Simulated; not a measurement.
# Re: energies, forces and stress near the listed structure

Aim: see how energy, forces, stress and gap of Re answer to moves of single atoms, random distortions, further strains and shifts, distortions that keep the symmetry, other functionals. Nothing is relaxed unless a step says so.

Program: an electronic-structure code. Level of theory: DFT PBEsol, scalar-relativistic, plane waves, PAW. These are calculated values, not measurements.

### 1 The starting structure

It takes space group P6_3/mmc (No. 194, hexagonal). The conventional cell has a = 2.766 Å, b = 2.766 Å, c = 8.939 Å, α = 90.00°, β = 90.00°, γ = 120.00°. Re (site symmetry -3m) has 12 Re at 2.75 to 2.77 Å as nearest neighbours. Re (site symmetry -6m2) has 12 Re at 2.75 to 2.77 Å as nearest neighbours.

Structure file:

```cif
data_structure
_symmetry_space_group_name_H-M 'P6_3/mmc'
_symmetry_Int_Tables_number 194
_cell_length_a 2.7664
_cell_length_b 2.7664
_cell_length_c 8.9388
_cell_angle_alpha 90.000
_cell_angle_beta 90.000
_cell_angle_gamma 120.000
_cell_volume 59.24
loop_
_atom_site_label
_atom_site_type_symbol
_atom_site_symmetry_multiplicity
_atom_site_Wyckoff_symbol
_atom_site_fract_x
_atom_site_fract_y
_atom_site_fract_z
_atom_site_occupancy
Re1 Re 2 a 0.00000 0.00000 0.00000 1
Re2 Re 2 c 0.33333 0.66667 0.25000 1
```

The structure comes from the Materials Project (structure only).

### 2 One atom moved

What differs from the listed cell: atom 1 (Re) moved by 0.04 Å.

input.yaml

```yaml
crystal:
  lattice:
    - [2.7663873939, 0.0, 0.0]
    - [-1.3831936969, 2.3957617598, 0.0]
    - [0.0, 0.0, 8.93884516]
  atoms:
    - { symbol: Re, position: [0.0130789707, 0.0119878364, -0.0031950436] }
    - { symbol: Re, position: [0.33333333, 0.66666667, 0.25] }
    - { symbol: Re, position: [0.0, 0.0, 0.5] }
    - { symbol: Re, position: [0.66666667, 0.33333333, 0.75] }
basis:
  ecutwfc: 420
kpoints:
  mp_grid: { grid: [15, 15, 4] }
hamiltonian:
  xc: pbesol
scf:
  occupations: { method: gaussian, width: 0.1 }
output:
  forces: true
  stress: true
  eigenvalues: true
```

On the command line:

```
> dft run input.yaml --threads 1 --pin off --max-ram 1331MiB --backend cpu --events-out ev --progress --plain --runs-dir out
```

What it wrote, shortened:

```text
Warning: RAYON_NUM_THREADS=1 ignored (pool sized by the plan → 1); use --threads N
[...]
Pseudopotentials: kind: paw
Pseudopotential: Re, paw, valence charge 15, recommended cutoff 420 eV (normal), Re.paw
Functional definition: PBEsol
[...]
Crystal: 4 atoms, lattice volume = 59.243 Å³
Basis set: ecut = 420 eV, 1157 PW (Γ), exchange–correlation on 40×40×120 points (8 copies of the dense FFT grid, shifted against one another)
Bands: 36, of which v1, the nominal top of the filled ones, is band 30 counted from 1 (29 counted from 0)
Symmetry: 1 space group operations
Space group: P1 (ITA 1), of the structure as read, at distance tolerance 3.9e-5 Å
k-points: 451 of 900 (time reversal used)
[...]
SCF iter   1: F=—  HF=-42948.968977 eV  |F-HF|=—  |Δ(HF+E_count)|=         —  Δρ=9.32e-3  dr2=3.73e-2  ethr=1.77e-3  ⟨swp⟩=5.0  Hψ=55610  notcnv=0
[...]
SCF iter   6: F=-42948.967379 eV  HF=-42948.967379 eV  |F-HF|=2.65e-9  |Δ(HF+E_count)|=   2.73e-8  Δρ=2.64e-6  dr2=4.64e-9  ethr=1.67e-10  ⟨swp⟩=6.6  Hψ=57761  notcnv=0
[...]
SCF converged after 6 iterations
Free energy (F): -42948.967379 eV
[...]
E sigma→0 (E₀):  -42948.960261 eV
Entropy (-TS):   -0.014236 eV (-3.559 meV/atom)
Fermi energy:    23.733148 eV
[...]
--- Forces (eV/Å), atoms counted from 1 ---
  atom   1  Re    -0.09604930    -0.14034061     0.36802277
  atom   2  Re     0.03983991     0.05949420    -0.06713262
  atom   3  Re     0.00616405     0.00909241    -0.20437319
  atom   4  Re     0.05004501     0.07175359    -0.09651729
[...]
--- Stress (GPa, compression-positive) ---
       -6.272780       0.017589      -0.074667
        0.017589      -6.335907      -0.086429
       -0.074667      -0.086429      -7.168984
  P = ⅓ Tr σ = -6.5926 GPa (-65.926 kbar)
--- Band table (eV; the first three rows and the last of 451) ---
[...]
```

It took 46 s on 1 thread of an x86-64 CPU, shared host; peak memory 0.93 GiB.

Sizes of the forces (eV/Å): Re1 0.41, Re2 0.10, Re3 0.20, Re4 0.13.

### 3 Random moves and strain, cell strained

The change: strain xx, yy, zz, yz, xz, xy = +4.9, -0.5, +1.3, -0.5, +3.0, -2.8 %; atoms moved by 0.15 Å root mean square, at most 0.22 Å.

input.yaml

```yaml
crystal:
  lattice:
    - [2.9027149647, -0.0762416366, 0.0829639579]
    - [-1.5173846764, 2.4221912607, -0.0541795163]
    - [0.2680759663, -0.0473758793, 9.0590726274]
  atoms:
    - { symbol: Re, position: [-0.0055245692, 0.0462024237, -0.019301151] }
    - { symbol: Re, position: [0.3542872924, 0.6789258188, 0.2578253956] }
    - { symbol: Re, position: [-0.0224503922, -0.0138494572, 0.4986374079] }
    - { symbol: Re, position: [0.6736891968, 0.2887170406, 0.7628383475] }
basis:
  ecutwfc: 420
kpoints:
  mp_grid: { grid: [16, 16, 4] }
hamiltonian:
  xc: pbesol
scf:
  occupations: { method: gaussian, width: 0.1 }
output:
  forces: true
  stress: true
  eigenvalues: true
  write_density: true
  write_potential: true
  elf: true
  volumetric_format: npy
```

On the command line:

```
> dft run input.yaml --threads 1 --pin off --max-ram 1331MiB --backend cpu --events-out ev --progress --plain --runs-dir out
```

What it wrote, shortened:

```text
Warning: RAYON_NUM_THREADS=1 ignored (pool sized by the plan → 1); use --threads N
[...]
Pseudopotentials: kind: paw
Pseudopotential: Re, paw, valence charge 15, recommended cutoff 420 eV (normal), Re.paw
Functional definition: PBEsol
[...]
Crystal: 4 atoms, lattice volume = 62.591 Å³
Basis set: ecut = 420 eV, 1223 PW (Γ), exchange–correlation on 40×40×128 points (8 copies of the dense FFT grid, shifted against one another)
Bands: 36, of which v1, the nominal top of the filled ones, is band 30 counted from 1 (29 counted from 0)
Symmetry: 1 space group operations
Space group: P1 (ITA 1), of the structure as read, at distance tolerance 4.0e-5 Å
k-points: 516 of 1024 (time reversal used)
[...]
SCF iter   1: F=—  HF=-42948.030344 eV  |F-HF|=—  |Δ(HF+E_count)|=         —  Δρ=1.25e-2  dr2=4.58e-1  ethr=1.77e-3  ⟨swp⟩=5.0  Hψ=63187  notcnv=0
[...]
SCF iter   6: F=-42948.007012 eV  HF=-42948.007012 eV  |F-HF|=3.82e-8  |Δ(HF+E_count)|=   1.36e-7  Δρ=7.46e-6  dr2=5.75e-8  ethr=1.67e-10  ⟨swp⟩=11.3  Hψ=123850  notcnv=0
[...]
SCF converged after 6 iterations
Free energy (F): -42948.007012 eV
[...]
E sigma→0 (E₀):  -42947.997741 eV
Entropy (-TS):   -0.018541 eV (-4.635 meV/atom)
Fermi energy:    22.268178 eV
[...]
--- Forces (eV/Å), atoms counted from 1 ---
  atom   1  Re     0.09299910    -0.61739791     2.85160769
  atom   2  Re    -0.02893535    -0.13473875    -0.19405253
  atom   3  Re     0.12981796     0.05266484    -0.22838785
  atom   4  Re    -0.19388330     0.69947379    -2.42914188
[...]
--- Stress (GPa, compression-positive) ---
      -23.193196       8.092440      -4.042359
        8.092440     -11.334315      -1.295320
       -4.042359      -1.295319     -13.310660
  P = ⅓ Tr σ = -15.9461 GPa (-159.461 kbar)
--- Band table (eV; the first three rows and the last of 516) ---
[...]
```

Wall time 78 s (1 thread of an x86-64 CPU, shared host); peak memory 1 GiB.

Density in a lattice plane of the grid's cell (edges 2.86 and 9.06 Å, at 0.978 of the third edge), which holds Re.

Values in e/Å³, 12 rows by 6 columns:
```
4.00 2.72 0.70 0.38 0.47 1.76
0.43 0.52 0.70 0.74 0.53 0.43
0.31 0.53 1.63 2.17 0.88 0.38
0.30 0.35 0.45 0.45 0.34 0.29
2.07 1.12 0.38 0.28 0.37 1.13
6.53 4.96 0.75 0.38 1.02 5.72
2.25 1.07 0.39 0.31 0.47 1.46
0.35 0.38 0.44 0.47 0.40 0.36
0.32 0.43 0.79 1.03 0.57 0.34
0.27 0.31 0.33 0.31 0.24 0.24
0.94 0.76 0.34 0.22 0.23 0.45
6.88 6.04 1.32 0.37 0.55 3.78
```
Columns run along the first of these edges and rows up along the second, over one cell in 6 and 12 even steps from the bottom left corner. Atoms in the plane (fractional): Re at (0.05, 0.98), Re at (0.99, 0.50).

ELF in the same plane.

Ten even steps from '0' (0.22) to '9' (0.72):
```
78712139
55223313
13410132
32123113
20156302
41022014
33200133
22123201
99313049
19612177
99212059
21122212
23310133
32100013
32122112
44200013
44310023
00011100
88302105
57812149
```
Columns run along the first of these edges and rows up along the second, over one cell in 8 and 20 even steps from the bottom left corner. Atoms in the plane (fractional): Re at (0.05, 0.98), Re at (0.99, 0.50).

Both are smooth fields of the valence electrons: close to the nuclei they are not physical.

Outside the cores ELF peaks at 0.50 between the atoms, 1.6 Å from Re; 0.47 on the Re–Re line, 1.2 Å from Re.

### 4 A change within a subgroup

What differs from the listed cell: strain xx, yy, zz, yz, xz, xy = +2.9, +6.4, -1.4, +0.0, +0.0, -0.7 %; atoms moved by 0.15 Å root mean square, at most 0.23 Å.

input.yaml

```yaml
crystal:
  lattice:
    - [2.8458657037, -0.0202776196, 0.0]
    - [-1.4404937855, 2.5586543394, 0.0]
    - [0.0, 0.0, 8.815936039]
  atoms:
    - { symbol: Re, position: [-0.0239365901, 0.0293268418, -0.0022211921] }
    - { symbol: Re, position: [0.3519719202, 0.6739023521, 0.25] }
    - { symbol: Re, position: [-0.0239365901, 0.0293268418, 0.5022211921] }
    - { symbol: Re, position: [0.6959012601, 0.2674439642, 0.75] }
basis:
  ecutwfc: 420
kpoints:
  mp_grid: { grid: [14, 14, 4] }
hamiltonian:
  xc: pbesol
scf:
  occupations: { method: gaussian, width: 0.1 }
output:
  forces: true
  stress: true
  eigenvalues: true
  populations: true
```

On the command line:

```
> dft run input.yaml --threads 1 --pin off --max-ram 1331MiB --backend cpu --events-out ev --progress --plain --runs-dir out
```

What it wrote, shortened:

```text
Warning: RAYON_NUM_THREADS=1 ignored (pool sized by the plan → 1); use --threads N
[...]
Pseudopotentials: kind: paw
Pseudopotential: Re, paw, valence charge 15, recommended cutoff 420 eV (normal), Re.paw
Functional definition: PBEsol
[...]
Crystal: 4 atoms, lattice volume = 63.936 Å³
Basis set: ecut = 420 eV, 1253 PW (Γ), exchange–correlation on 40×40×120 points (8 copies of the dense FFT grid, shifted against one another)
Bands: 36, of which v1, the nominal top of the filled ones, is band 30 counted from 1 (29 counted from 0)
Symmetry: 2 space group operations
Space group: Pm (ITA 6), of the structure as read, at distance tolerance 4.0e-5 Å
k-points: 300 of 784 (time reversal used)
[...]
SCF iter   1: F=—  HF=-42947.932543 eV  |F-HF|=—  |Δ(HF+E_count)|=         —  Δρ=8.90e-3  dr2=5.22e-2  ethr=1.77e-3  ⟨swp⟩=4.9  Hψ=35427  notcnv=0
[...]
SCF converged after 6 iterations
Free energy (F): -42947.931883 eV
[...]
E sigma→0 (E₀):  -42947.921857 eV
Entropy (-TS):   -0.020051 eV (-5.013 meV/atom)
Fermi energy:    21.760974 eV
[...]
--- Forces (eV/Å), atoms counted from 1 ---
  atom   1  Re     0.79341713    -0.48020952     0.65526382
  atom   2  Re    -0.41245663     0.01457646     0.00000000
  atom   3  Re     0.79341713    -0.48020952    -0.65526382
  atom   4  Re    -1.17437157     0.94583581     0.00000000
[...]
--- Stress (GPa, compression-positive) ---
      -24.633593       0.714499       0.000000
        0.714499     -36.377672      -0.000000
        0.000000      -0.000000     -12.949732
  P = ⅓ Tr σ = -24.6537 GPa (-246.537 kbar)
--- Band table (eV; the first three rows and the last of 300) ---
[...]
--- Löwdin populations: 4 sites ---
  site symbol       q [e]
     0     Re     14.8427
     1     Re     14.8357
     2     Re     14.8427
     3     Re     14.8280
  spilling = 0.010849 (of n_electrons = 60.000000)
```

Run time: 40 s. Hardware: 1 thread of an x86-64 CPU, shared host; peak memory 0.76 GiB.

Site by site:

| atom | Löwdin electrons |
| --- | --- |
| Re1 | 14.84 |
| Re2 | 14.84 |
| Re3 | 14.84 |
| Re4 | 14.83 |

The Löwdin counts miss 0.65 of the 60 electrons, which the atomic orbitals do not span, so they are no charges.

### 5 Functional and cell changed: LDA

The change: strain xx, yy, zz, yz, xz, xy = +2.1, +2.1, +2.1, +0.0, +0.0, +0.0 %.

input.yaml

```yaml
crystal:
  lattice:
    - [2.8252007899, 0.0, 0.0]
    - [-1.4126003949, 2.4466956548, 0.0]
    - [0.0, 0.0, 9.1288850081]
  atoms:
    - { symbol: Re, position: [0.0, 0.0, 0.0] }
    - { symbol: Re, position: [0.33333333, 0.66666667, 0.25] }
    - { symbol: Re, position: [0.0, 0.0, 0.5] }
    - { symbol: Re, position: [0.66666667, 0.33333333, 0.75] }
basis:
  ecutwfc: 420
kpoints:
  mp_grid: { grid: [18, 18, 6] }
hamiltonian:
  xc: lda
scf:
  occupations: { method: gaussian, width: 0.1 }
output:
  forces: true
  stress: true
  eigenvalues: true
```

On the command line:

```
> dft run input.yaml --threads 1 --pin off --max-ram 1331MiB --backend cpu --events-out ev --progress --plain --runs-dir out
```

What it wrote, shortened:

```text
Warning: RAYON_NUM_THREADS=1 ignored (pool sized by the plan → 1); use --threads N
[...]
Pseudopotentials: kind: paw
Pseudopotential: Re, paw, valence charge 15, recommended cutoff 420 eV (normal), Re.paw
Functional definition: SPW92
[...]
Crystal: 4 atoms, lattice volume = 63.103 Å³
Basis set: ecut = 420 eV, 1255 PW (Γ)
Bands: 36, of which v1, the nominal top of the filled ones, is band 30 counted from 1 (29 counted from 0)
Symmetry: 24 space group operations
Space group: P63/mmc (ITA 194), of the structure as read, at distance tolerance 4.0e-5 Å
k-points: 148 of 1944
[...]
SCF iter   1: F=—  HF=-42429.996843 eV  |F-HF|=—  |Δ(HF+E_count)|=         —  Δρ=1.06e-2  dr2=4.87e-2  ethr=1.77e-3  ⟨swp⟩=4.9  Hψ=17622  notcnv=0
[...]
SCF iter   6: F=-42429.988748 eV  HF=-42429.988748 eV  |F-HF|=3.99e-9  |Δ(HF+E_count)|=   7.69e-8  Δρ=3.65e-6  dr2=8.19e-9  ethr=1.67e-10  ⟨swp⟩=6.7  Hψ=19671  notcnv=0
[...]
SCF converged after 6 iterations
Free energy (F): -42429.988748 eV
[...]
E sigma→0 (E₀):  -42429.981870 eV
Entropy (-TS):   -0.013755 eV (-3.439 meV/atom)
Fermi energy:    21.837096 eV
[...]
--- Forces (eV/Å), atoms counted from 1 ---
  atom   1  Re    -0.00000000    -0.00000000     0.00000000
  atom   2  Re     0.00000000     0.00000000    -0.00000000
  atom   3  Re    -0.00000000    -0.00000000     0.00000000
  atom   4  Re     0.00000000     0.00000000     0.00000000
[...]
--- Stress (GPa, compression-positive) ---
      -31.016361      -0.000000      -0.000000
       -0.000000     -31.016361      -0.000000
       -0.000000      -0.000000     -32.670635
  P = ⅓ Tr σ = -31.5678 GPa (-315.678 kbar)
--- Band table (eV; the first three rows and the last of 148) ---
[...]
```

Wall time 11 s (1 thread of an x86-64 CPU, shared host); peak memory 0.56 GiB.

### 6 A change within the space group

The change: strain xx, yy, zz, yz, xz, xy = +2.7, +2.7, +1.2, +0.0, +0.0, +0.0 %.

input.yaml, as its differences from that of step 5:

```diff
@@ -2,5 +2,5 @@
   lattice:
-    - [2.8252007899, 0.0, 0.0]
-    - [-1.4126003949, 2.4466956548, 0.0]
-    - [0.0, 0.0, 9.1288850081]
+    - [2.8408585425, 0.0, 0.0]
+    - [-1.4204292712, 2.4602556664, 0.0]
+    - [0.0, 0.0, 9.0453961943]
   atoms:
@@ -15,3 +15,3 @@
 hamiltonian:
-  xc: lda
+  xc: pbesol
 scf:
```

On the command line:

```
> dft run input.yaml --threads 1 --pin off --max-ram 1331MiB --backend cpu --events-out ev --progress --plain --runs-dir out
```

What it wrote, shortened:

```text
Warning: RAYON_NUM_THREADS=1 ignored (pool sized by the plan → 1); use --threads N
[...]
Pseudopotentials: kind: paw
Pseudopotential: Re, paw, valence charge 15, recommended cutoff 420 eV (normal), Re.paw
Functional definition: PBEsol
[...]
Crystal: 4 atoms, lattice volume = 63.220 Å³
Basis set: ecut = 420 eV, 1255 PW (Γ), exchange–correlation on 40×40×128 points (8 copies of the dense FFT grid, shifted against one another)
Bands: 36, of which v1, the nominal top of the filled ones, is band 30 counted from 1 (29 counted from 0)
Symmetry: 24 space group operations
Space group: P63/mmc (ITA 194), of the structure as read, at distance tolerance 4.0e-5 Å
k-points: 148 of 1944
[...]
SCF iter   1: F=—  HF=-42948.539962 eV  |F-HF|=—  |Δ(HF+E_count)|=         —  Δρ=9.06e-3  dr2=3.42e-2  ethr=1.77e-3  ⟨swp⟩=4.9  Hψ=17556  notcnv=0
[...]
SCF iter   6: F=-42948.538921 eV  HF=-42948.538921 eV  |F-HF|=6.74e-9  |Δ(HF+E_count)|=   4.10e-8  Δρ=2.96e-6  dr2=9.29e-9  ethr=1.67e-10  ⟨swp⟩=6.5  Hψ=19195  notcnv=0
[...]
SCF converged after 6 iterations
Free energy (F): -42948.538921 eV
[...]
E sigma→0 (E₀):  -42948.531495 eV
Entropy (-TS):   -0.014852 eV (-3.713 meV/atom)
Fermi energy:    21.968764 eV
[...]
--- Forces (eV/Å), atoms counted from 1 ---
  atom   1  Re    -0.00000000    -0.00000000    -0.00000000
  atom   2  Re     0.00000000     0.00000000    -0.00000000
  atom   3  Re    -0.00000000     0.00000000     0.00000000
  atom   4  Re     0.00000000    -0.00000000     0.00000000
[...]
--- Stress (GPa, compression-positive) ---
      -28.404279       0.000000      -0.000000
        0.000000     -28.404279       0.000000
       -0.000000       0.000000     -24.043301
  P = ⅓ Tr σ = -26.9506 GPa (-269.506 kbar)
--- Band table (eV; the first three rows and the last of 148) ---
[...]
```

Run time: 10 s. Hardware: 1 thread of an x86-64 CPU, shared host; peak memory 0.57 GiB.

### 7 Summary of results

| step | case | energy (meV/atom) | pressure (GPa) | largest force (eV/Å) | gap on the mesh (eV) |
| --- | --- | --- | --- | --- | --- |
| 2 | one atom moved | +0.0 | -6.6 | 0.41 | 0.00 |
| 3 | random moves and strain, cell strained | +240.6* | -15.9 | 2.92 | 0.00 |
| 4 | a change within a subgroup | +259.6* | -24.7 | 1.51 | 0.00 |
| 5 | functional and cell changed: LDA | n/a | -31.6 | 0.00 | 0.00 |
| 6 | a change within the space group | +107.2* | -27.0 | 0.00 | 0.00 |

Energies are counted from step 2, with the smearing taken to zero; a star marks another k mesh, which can shift energies by itself, so starred rows don't rank against the others. Other atoms or functionals have another zero of energy (n/a). A gap of 0.00 means none on the mesh at this level.

What this shows: Among the distorted cells of the listed formula and level the largest force, 2.92 eV/Å, acts on Re1 in step 3. The distorted cells of the listed formula and level show no gap on the mesh. The runs treat Re without spin-orbit coupling.
